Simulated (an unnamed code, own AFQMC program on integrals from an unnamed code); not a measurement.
# YSi (doublet): AFQMC on the coupled-cluster ladder, def2-TZVP

Aim: compute YSi (doublet) with auxiliary-field quantum Monte Carlo on the same integrals as coupled cluster, and set the energies side by side.

Method: def2-TZVP, frozen cores; program: unnamed code, Gaussian basis, and an in-house AFQMC program on its integrals; all values are calculated.

The runs, in order: PBE (unrestricted); CCSD(T) on UHF; r2SCAN (unrestricted); CCSDT(Q) on UHF; PBE0 (unrestricted); B3LYP (unrestricted); wB97M-V (unrestricted); B2PLYP (unrestricted); Phaseless AFQMC, single-determinant trial on UHF; Free-projection AFQMC, CISD trial on UHF.

1 further run of the same task is left out (it didn't finish).

## 1. What is computed

The geometry is a PBE0/def2-TZVP stationary point (not a proven minimum). No spin-orbit coupling is included. Elements past krypton take def2 core potentials.

2 atoms, charge 0, spin multiplicity 2.

Atoms are counted from 1 here; the program's logs count them from 0.

Bond lengths: Y1–Si2 2.649 Å.

## 2. PBE (unrestricted)

The input, in.yaml:

```yaml
crystal:
  periodic: [false, false, false]
  atoms:
    - {symbol: Y, position_ang: [0.000000, 0.000000, 0.000000]}
    - {symbol: Si, position_ang: [0.000000, 0.000000, 2.649000]}
basis:
  gaussian: {orbitals: def2-TZVP}
magnetization: {spin_polarized: true, initial_magnetization: 1}
hamiltonian: {xc: {name: PBE}}
output: {orbitals: {seedname: orbitals}}
```

The run is started by

```bash
$ dft run in.yaml --threads 1 --pin off --events-out ev --progress --plain --max-ram 8192MiB --backend cpu
```

The log of the run, shortened:

```text
Functional definition: PBE
  name "PBE"
  cite "Perdew, Burke & Ernzerhof, Phys. Rev. Lett. 77, 3865 (1996) doi:10.1103/PhysRevLett.77.3865"
  parent pbe
[...]
588 factors; their error is unknown
[...]
mean field -8912.83741070 eV, -327.5407335050 hartree, gradient 6.4e-6 eV, S^2 1.491946; 30 other end points of the search recorded, 0 dependent functions left out
reference -8912.83744315 eV, -327.5407346975 hartree; 13, 12 occupied and 64, 65 virtual orbitals, 588 factors
Total energy: -8912.83744315 eV, -327.5407346975 hartree
```

Wall time 44 s (1 thread of AMD EPYC 7R13 (Zen 3), shared host); peak memory 0.72 GiB.

From the report: ⟨S²⟩ of the determinant 1.492 (pure doublet: 0.75). The determinant is far from a pure spin state, so its energy mixes those of several spin states (harmless only where they are near-degenerate, as at dissociation).

## 3. CCSD(T) on UHF

in.yaml, as its differences from that of step 2:

```diff
@@ -8,3 +8,2 @@
 magnetization: {spin_polarized: true, initial_magnetization: 1}
-hamiltonian: {xc: {name: PBE}}
-output: {orbitals: {seedname: orbitals}}
+correlation: {method: ccsd_t, electrons: outside_noble_gas, hamiltonian_folder: ham}
```

The run is started by

```bash
$ dft run in.yaml --threads 1 --pin off --events-out ev --progress --plain --max-ram 24576MiB --backend cuda --devices 0, --max-vram 18GiB
```

The log of the run, shortened:

```text
Functional definition: HF
  name "HF"
  cite "Fock, Z. Phys. 61, 126 (1930) doi:10.1007/BF01340294"
  parent pbe
[...]
579 factors; integrals over basis functions are off by at most 1.0e-3 eV
[...]
mean field -8890.47584915 eV, -326.7189612752 hartree, gradient 2.9e-6 eV, S^2 2.444173; 43 other end points of the search recorded, 0 dependent functions left out
determinant -8890.47584915 eV, -326.7189612752 hartree, with singles and doubles -8893.87826184 eV, -326.8439976356 hartree
determinant -8890.43954521 eV, -326.7176271303 hartree, with singles and doubles -8893.90851879 eV, -326.8451095578 hartree
determinant -8890.42736638 eV, -326.7171795662 hartree, with singles and doubles -8893.47453301 eV, -326.8291608746 hartree
determinant -8890.33449147 eV, -326.7137664764 hartree, with singles and doubles -8893.95465448 eV, -326.8468050130 hartree
[...]
determinant -8888.81278247 eV, -326.6578447021 hartree, with singles and doubles -8892.25681472 eV, -326.7844105526 hartree
determinant -8888.26273479 eV, -326.6376308228 hartree, with singles and doubles -8891.46037385 eV, -326.7551418907 hartree
9 core orbitals not correlated: weight in the atoms' cores, before any rotation towards them, 0.998 or more for the frozen orbitals, at most 0.001 for the correlated occupied ones
reference -8890.19607444 eV, -326.7086797445 hartree; 4, 3 occupied and 64, 65 virtual orbitals, 579 factors
second order -3.14777722 eV of doubles, -0.00000000 eV of singles
cycle   1  -3.85951429 eV  change   -2.8e-7 eV  update   3.1e-5
[...]
cycle   3  -3.85951440 eV  change   -6.8e-8 eV  update   5.8e-6
perturbative correction -0.31855668 eV, -0.0117067422 hartree
WARN: the results are in doubt because among natural orbitals full CI differs from the method by +0.246 eV
Total energy: -8894.37414552 eV, -326.8622210246 hartree
In doubt: among natural orbitals full CI differs from the method by +0.246 eV
```

Wall time 75 s (1 × NVIDIA H100 80GB HBM3 with 1 thread of AMD EPYC 7R13 (Zen 3), shared host); peak host memory 0.82 GiB.

From the report: ⟨S²⟩ of the determinant 1.856 (pure doublet: 0.75); correlation -4.1781 eV; T1 0.053; largest double amplitude 0.12. The determinant is far from a pure spin state, so its energy mixes those of several spin states (harmless only where they are near-degenerate, as at dissociation). The program marks this result as in doubt; its last lines say why.

This run also writes the integrals to the folder ham.

## 4. r2SCAN (unrestricted)

in.yaml, as its differences from that of step 3:

```diff
@@ -8,2 +8,2 @@
 magnetization: {spin_polarized: true, initial_magnetization: 1}
-correlation: {method: ccsd_t, electrons: outside_noble_gas, hamiltonian_folder: ham}
+hamiltonian: {xc: {name: r2SCAN}}
```

The run is started by

```bash
$ dft run in.yaml --threads 1 --pin off --events-out ev --progress --plain --max-ram 8192MiB --backend cpu
```

The log of the run, shortened:

```text
Functional definition: r2SCAN
  name "r2SCAN"
  cite "Furness, Kaplan, Ning, Perdew & Sun, J. Phys. Chem. Lett. 11, 8208 (2020) doi:10.1021/acs.jpclett.0c02405"
  cite "Furness, Kaplan, Ning, Perdew & Sun, J. Phys. Chem. Lett. 11, 9248 (2020) doi:10.1021/acs.jpclett.0c03077"
  parent r2scan
[...]
588 factors; their error is unknown
[...]
mean field -8916.19062642 eV, -327.6639619100 hartree, gradient 7.5e-6 eV, S^2 1.775065; 20 other end points of the search recorded, 0 dependent functions left out
reference -8916.19065361 eV, -327.6639629091 hartree; 13, 12 occupied and 64, 65 virtual orbitals, 588 factors
Total energy: -8916.19065361 eV, -327.6639629091 hartree
```

Wall time 2 min (1 thread of AMD EPYC 7R13 (Zen 3), shared host); peak memory 0.72 GiB.

From the report: ⟨S²⟩ of the determinant 1.775 (pure doublet: 0.75). The determinant is far from a pure spin state, so its energy mixes those of several spin states (harmless only where they are near-degenerate, as at dissociation).

## 5. CCSDT(Q) on UHF

in.yaml, as its differences from that of step 4:

```diff
@@ -8,2 +8,2 @@
 magnetization: {spin_polarized: true, initial_magnetization: 1}
-hamiltonian: {xc: {name: r2SCAN}}
+correlation: {method: ccsdt_q, electrons: outside_noble_gas}
```

The run is started by

```bash
$ dft run in.yaml --threads 1 --pin off --events-out ev --progress --plain --max-ram 24576MiB --backend cuda --devices 0, --max-vram 18GiB
```

The log of the run, shortened:

```text
Functional definition: HF
  name "HF"
  cite "Fock, Z. Phys. 61, 126 (1930) doi:10.1007/BF01340294"
  parent pbe
[...]
1023 factors; integrals over basis functions are off by at most 1.7e-7 eV
[...]
mean field -8890.47585442 eV, -326.7189614689 hartree, gradient 2.1e-6 eV, S^2 2.444174; 41 other end points of the search recorded, 0 dependent functions left out
determinant -8890.47585442 eV, -326.7189614689 hartree, with singles and doubles -8893.87831816 eV, -326.8439997051 hartree
determinant -8890.43955078 eV, -326.7176273348 hartree, with singles and doubles -8893.90900354 eV, -326.8451273721 hartree
determinant -8890.42737164 eV, -326.7171797597 hartree, with singles and doubles -8893.47453563 eV, -326.8291609710 hartree
determinant -8890.33449642 eV, -326.7137666582 hartree, with singles and doubles -8893.95470201 eV, -326.8468067599 hartree
[...]
determinant -8888.94026052 eV, -326.6625294340 hartree, with singles and doubles -8892.15827275 eV, -326.7807892023 hartree
determinant -8888.81278643 eV, -326.6578448474 hartree, with singles and doubles -8892.25681267 eV, -326.7844104773 hartree
9 core orbitals not correlated: weight in the atoms' cores, before any rotation towards them, 0.998 or more for the frozen orbitals, at most 0.001 for the correlated occupied ones
reference -8890.19607803 eV, -326.7086798762 hartree; 4, 3 occupied and 64, 65 virtual orbitals, 1023 factors
second order -3.14778221 eV of doubles, -0.00000000 eV of singles
cycle   1  -3.54641915 eV  change   -4.0e-1 eV  update   1.2e-1
[...]
cycle  52  -4.34767820 eV  change   -1.2e-7 eV  update   1.3e-7
perturbative correction -0.12445438 eV, -0.0045736142 hartree
WARN: the results are in doubt because among natural orbitals the method converges to other amplitudes
Total energy: -8894.66821061 eV, -326.8730277174 hartree
In doubt: among natural orbitals the method converges to other amplitudes
```

Wall time 1.9 min (1 × NVIDIA H100 80GB HBM3 with 1 thread of AMD EPYC 7R13 (Zen 3), shared host); peak host memory 0.84 GiB.

From the report: ⟨S²⟩ of the determinant 1.856 (pure doublet: 0.75); correlation -4.4721 eV; T1 0.074; largest double amplitude 0.27. The determinant is far from a pure spin state, so its energy mixes those of several spin states (harmless only where they are near-degenerate, as at dissociation). The program marks this result as in doubt; its last lines say why.

## 6. PBE0 (unrestricted)

in.yaml, as its differences from that of step 5:

```diff
@@ -8,2 +8,3 @@
 magnetization: {spin_polarized: true, initial_magnetization: 1}
-correlation: {method: ccsdt_q, electrons: outside_noble_gas}
+hamiltonian: {xc: {name: PBE0}}
+output: {orbitals: {seedname: orbitals}}
```

The run is started by

```bash
$ dft run in.yaml --threads 1 --pin off --events-out ev --progress --plain --max-ram 8192MiB --backend cpu
```

The log of the run, shortened:

```text
Functional definition: PBE0
  name "PBE0"
  cite "Adamo & Barone, J. Chem. Phys. 110, 6158 (1999) doi:10.1063/1.478522"
  cite "Perdew, Burke & Ernzerhof, Phys. Rev. Lett. 77, 3865 (1996) doi:10.1103/PhysRevLett.77.3865"
  parent pbe
[...]
650 factors; their error is unknown
[...]
mean field -8912.95840780 eV, -327.5451800663 hartree, gradient 5.1e-6 eV, S^2 1.767121; 10 other end points of the search recorded, 0 dependent functions left out
reference -8912.95843115 eV, -327.5451809247 hartree; 13, 12 occupied and 64, 65 virtual orbitals, 650 factors
Total energy: -8912.95843115 eV, -327.5451809247 hartree
```

Run time: 29 s. Hardware: 1 thread of AMD EPYC 7R13 (Zen 3), shared host; peak memory 0.72 GiB.

From the report: ⟨S²⟩ of the determinant 1.767 (pure doublet: 0.75). The determinant is far from a pure spin state, so its energy mixes those of several spin states (harmless only where they are near-degenerate, as at dissociation).

## 7. B3LYP (unrestricted)

in.yaml, as its differences from that of step 6:

```diff
@@ -8,3 +8,2 @@
 magnetization: {spin_polarized: true, initial_magnetization: 1}
-hamiltonian: {xc: {name: PBE0}}
-output: {orbitals: {seedname: orbitals}}
+hamiltonian: {xc: {name: B3LYP}}
```

The command is unchanged.

The log of the run, shortened:

```text
Functional definition: B3LYP
  name "B3LYP"
  cite "Stephens, Devlin, Chabalowski & Frisch, J. Phys. Chem. 98, 11623 (1994) doi:10.1021/j100096a001"
  cite "Becke, Phys. Rev. A 38, 3098 (1988) doi:10.1103/PhysRevA.38.3098"
  cite "Lee, Yang & Parr, Phys. Rev. B 37, 785 (1988) doi:10.1103/PhysRevB.37.785"
  cite "Vosko, Wilk & Nusair, Can. J. Phys. 58, 1200 (1980) doi:10.1139/p80-159"
[...]
628 factors; their error is unknown
[...]
mean field -8917.46970521 eV, -327.7109671883 hartree, gradient 3.2e-6 eV, S^2 1.758579; 13 other end points of the search recorded, 0 dependent functions left out
reference -8917.46987932 eV, -327.7109735869 hartree; 13, 12 occupied and 64, 65 virtual orbitals, 628 factors
Total energy: -8917.46987932 eV, -327.7109735869 hartree
```

Run time: 32 s. Hardware: 1 thread of AMD EPYC 7R13 (Zen 3), shared host; peak memory 1.6 GiB.

From the report: ⟨S²⟩ of the determinant 1.759 (pure doublet: 0.75). The determinant is far from a pure spin state, so its energy mixes those of several spin states (harmless only where they are near-degenerate, as at dissociation).

## 8. wB97M-V (unrestricted)

in.yaml, as its differences from that of step 7:

```diff
@@ -8,2 +8,3 @@
 magnetization: {spin_polarized: true, initial_magnetization: 1}
-hamiltonian: {xc: {name: B3LYP}}
+hamiltonian: {xc: {name: wB97M-V}}
+output: {orbitals: {seedname: orbitals}}
```

The command is unchanged.

The log of the run, shortened:

```text
Functional definition: wB97M-V
  name "wB97M-V"
  cite "Mardirossian & Head-Gordon, J. Chem. Phys. 144, 214110 (2016) doi:10.1063/1.4952647"
  cite "Becke, J. Chem. Phys. 107, 8554 (1997) doi:10.1063/1.475007"
  cite "Vydrov & Van Voorhis, J. Chem. Phys. 133, 244103 (2010) doi:10.1063/1.3521275"
  # Of w^i u^j: cxij and so on, Table III.
[...]
  gx(w, u) = 1 - cx + cx01*u + cx10*w
  gss(w, u) = css00 + css04*u^4 + css10*w + css20*w^2 + css43*w^4*u^3
  gos(w, u) = cos00 + cos10*w + (cos20 + cos21*u)*w^2 + (cos60 + cos61*u)*w^6
[...]
      + integral(e_c_pw_mod_opposite_spin*gos(b97_w_opposite, b97_u_opposite)) + vv10(b, c)
601 factors; their error is unknown
148 factors; integrals over basis functions are off by at most 1.2e-4 eV
[...]
mean field -8913.63791833 eV, -327.5701516179 hartree, gradient 3.8e-6 eV, S^2 1.756630; 13 other end points of the search recorded, 0 dependent functions left out
reference -8913.63795334 eV, -327.5701529044 hartree; 13, 12 occupied and 64, 65 virtual orbitals, 601 factors
Total energy: -8913.63795334 eV, -327.5701529044 hartree
```

Run time: 1.9 min. Hardware: 1 thread of AMD EPYC 7R13 (Zen 3), shared host; peak memory 1.6 GiB.

From the report: ⟨S²⟩ of the determinant 1.757 (pure doublet: 0.75). The determinant is far from a pure spin state, so its energy mixes those of several spin states (harmless only where they are near-degenerate, as at dissociation).

## 9. B2PLYP (unrestricted)

in.yaml, as its differences from that of step 8:

```diff
@@ -8,3 +8,3 @@
 magnetization: {spin_polarized: true, initial_magnetization: 1}
-hamiltonian: {xc: {name: wB97M-V}}
-output: {orbitals: {seedname: orbitals}}
+hamiltonian: {xc: {name: B2PLYP}}
+correlation: {electrons: outside_noble_gas}
```

The command is unchanged.

The log of the run, shortened:

```text
Functional definition: B2PLYP
  name "B2PLYP"
  cite "Grimme, J. Chem. Phys. 124, 034108 (2006) doi:10.1063/1.2148954"
  cite "Becke, Phys. Rev. A 38, 3098 (1988) doi:10.1103/PhysRevA.38.3098"
  cite "Lee, Yang & Parr, Phys. Rev. B 37, 785 (1988) doi:10.1103/PhysRevB.37.785"
[...]
579 factors; integrals over basis functions are off by at most 1.0e-3 eV
[...]
mean field -8908.10799721 eV, -327.3669307652 hartree, gradient 1.8e-6 eV, S^2 1.772058; 14 other end points of the search recorded, 0 dependent functions left out
9 core orbitals not correlated: weight in the atoms' cores, before any rotation towards them, 0.999 or more for the frozen orbitals, at most 0.001 for the correlated occupied ones
reference -8908.10810619 eV, -327.3669347700 hartree; 4, 3 occupied and 64, 65 virtual orbitals, 579 factors
second order -4.44308003 eV of doubles, -0.00000000 eV of singles
Total energy: -8909.30773780 eV, -327.4110204185 hartree
```

Wall time 36 s (1 thread of AMD EPYC 7R13 (Zen 3), shared host); peak memory 1.6 GiB.

From the report: ⟨S²⟩ of the determinant 1.772 (pure doublet: 0.75). The determinant is far from a pure spin state, so its energy mixes those of several spin states (harmless only where they are near-degenerate, as at dissociation).

## 10. Phaseless AFQMC, single-determinant trial on UHF

It reads the integrals that the CCSD(T) run on this determinant wrote.

The run is started by

```bash
$ afqmc ham --method phaseless --trial hf --walkers 3700 --populations 20 --least-time 40 --time-step 0.005 --steps-per-block 20 --equilibration-blocks 160 --max-blocks 4000 --target-error 0.0008 --factor-cut 1e-05 --start spin_pure --seed 1533 --taylor-order 6
```

The log of the run:

```text
orbitals 68  electrons 4 3  factors 516 of 579
reference energy -326.70867974 Eh
CCSD correlation -0.14183454 Eh in 21 cycles, weight of the determinant in the CISD state 0.8159
energy of the start -326.704460 Eh
 block  time / (1/Eh)  mean weight  energy / Eh
     1     0.100  1.0001  -326.721356
     2     0.200  1.0004  -326.734974
     3     0.300  1.0005  -326.746968
     4     0.400  1.0006  -326.757371
     5     0.500  1.0006  -326.766645
     6     0.600  1.0005  -326.774270
     7     0.700  1.0006  -326.781517
     8     0.800  1.0001  -326.788139
     9     0.900  1.0002  -326.793769
    10     1.000  1.0003  -326.798382
    15     1.500  1.0000  -326.817213
    22     2.200  1.0003  -326.832418
    29     2.900  0.9998  -326.839727
    36     3.600  1.0000  -326.845822
    43     4.300  1.0001  -326.846849
    50     5.000  0.9999  -326.848099
    57     5.700  0.9997  -326.848223
    64     6.400  1.0001  -326.850875
    71     7.100  0.9997  -326.851957
    78     7.800  1.0001  -326.850200
    85     8.500  0.9999  -326.851595
    92     9.200  0.9999  -326.849344
    99     9.900  1.0005  -326.848804
   106    10.600  1.0000  -326.844957
   113    11.300  1.0000  -326.848390
   120    12.000  0.9998  -326.848794
   127    12.700  1.0000  -326.850394
   134    13.400  0.9998  -326.849154
   141    14.100  0.9998  -326.847911
   148    14.800  0.9996  -326.850483
   155    15.500  1.0002  -326.845744
   162    16.200  0.9996  -326.844971
   169    16.900  1.0001  -326.844295
   176    17.600  1.0003  -326.846246
   183    18.300  0.9999  -326.846144
   190    19.000  0.9998  -326.845111
   197    19.700  1.0001  -326.843838
   204    20.400  0.9999  -326.844146
   211    21.100  0.9996  -326.847538
   218    21.800  1.0002  -326.842187
   225    22.500  0.9999  -326.841653
   232    23.200  0.9997  -326.847678
   239    23.900  1.0002  -326.844027
   246    24.600  0.9998  -326.845574
   253    25.300  0.9995  -326.843368
   260    26.000  1.0001  -326.846078
   267    26.700  0.9996  -326.846394
   274    27.400  1.0001  -326.844920
   281    28.100  1.0001  -326.844754
   288    28.800  0.9998  -326.844194
   295    29.500  1.0000  -326.840026
error from the spread of 20 populations
energy -326.844465 +/- 0.000767 Eh
```

Hardware: 1 × NVIDIA H100 80GB HBM3 with 2 threads of AMD EPYC 7R13 (Zen 3), shared host.

Energy -8893.8910 ± 0.0209 eV. Caveats: constraint bias not in the error; large difference.

## 11. Free-projection AFQMC, CISD trial on UHF

It reads the integrals that the CCSD(T) run on this determinant wrote.

The run is started by

```bash
$ afqmc ham --method free --trial cisd --walkers 3700 --time-step 0.03 --max-blocks 4000 --target-error 0.00032 --factor-cut 1e-05 --seed 2682 --times 0,0.3,0.6,1.2,1.8,2.4,3.6,4.8,6 --taylor-order 8
```

The log of the run:

```text
orbitals 68  electrons 4 3  factors 516 of 579
reference energy -326.70867974 Eh
CCSD correlation -0.14183454 Eh in 21 cycles, weight of the determinant in the CISD state 0.8159
repeat  energy at the last time / Eh  error
    10  -326.865142  0.000334
    20  -326.865105  0.000255
time / (1/Eh)  energy / Eh  error  mean overlap
  0.00  -326.850512  0.000028  1.2259
  0.30  -326.855162  0.000038  1.2261
  0.60  -326.857836  0.000054  1.2274
  1.20  -326.860734  0.000086  1.2319
  1.80  -326.862167  0.000080  1.2397
  2.40  -326.863099  0.000114  1.2478
  3.60  -326.864252  0.000128  1.2695
  4.80  -326.865024  0.000115  1.2846
  6.00  -326.865110  0.000259  1.3092
energy -326.865110 +/- 0.000259 Eh
```

Energy -8894.4527 ± 0.0070 eV. The run doesn't count as converged. Caveats: remainder of the start not in the error; start not forgotten; start is not spin pure; large difference.

## 12. All levels side by side

On the UHF determinant, counted from CCSDT(Q) (a yardstick, not exact):

```tsv
level	energy (eV)	from CCSDT(Q) (meV)	statistical error (meV)
HF	-8890.1961	+4472.1	
MP2	-8893.3439	+1324.4	
CCSD	-8894.0556	+612.6	
CCSD(T)	-8894.3741	+294.1	
CCSDT(Q)	-8894.6682	0.0	
Phaseless AFQMC, single-determinant trial, step 0.005, 3700 walkers	-8893.8910	+777.2	20.9
```

The functionals' totals stand on their own zeros and serve differences with other points: PBE -8912.837 eV; r2SCAN -8916.191 eV; PBE0 -8912.958 eV; B3LYP -8917.470 eV; wB97M-V -8913.638 eV; B2PLYP -8909.308 eV.

## 13. What came out

| quantity | value |
| --- | --- |
| CCSD(T) on UHF from CCSDT(Q) | +294.1 meV |
| Phaseless AFQMC, single-determinant trial on UHF from CCSDT(Q) | +777.2 ± 20.9 meV |

Error bars are statistical and leave out the constraint, the time step and what remains of the start. Y carries a core potential, and spin-orbit coupling is left out.
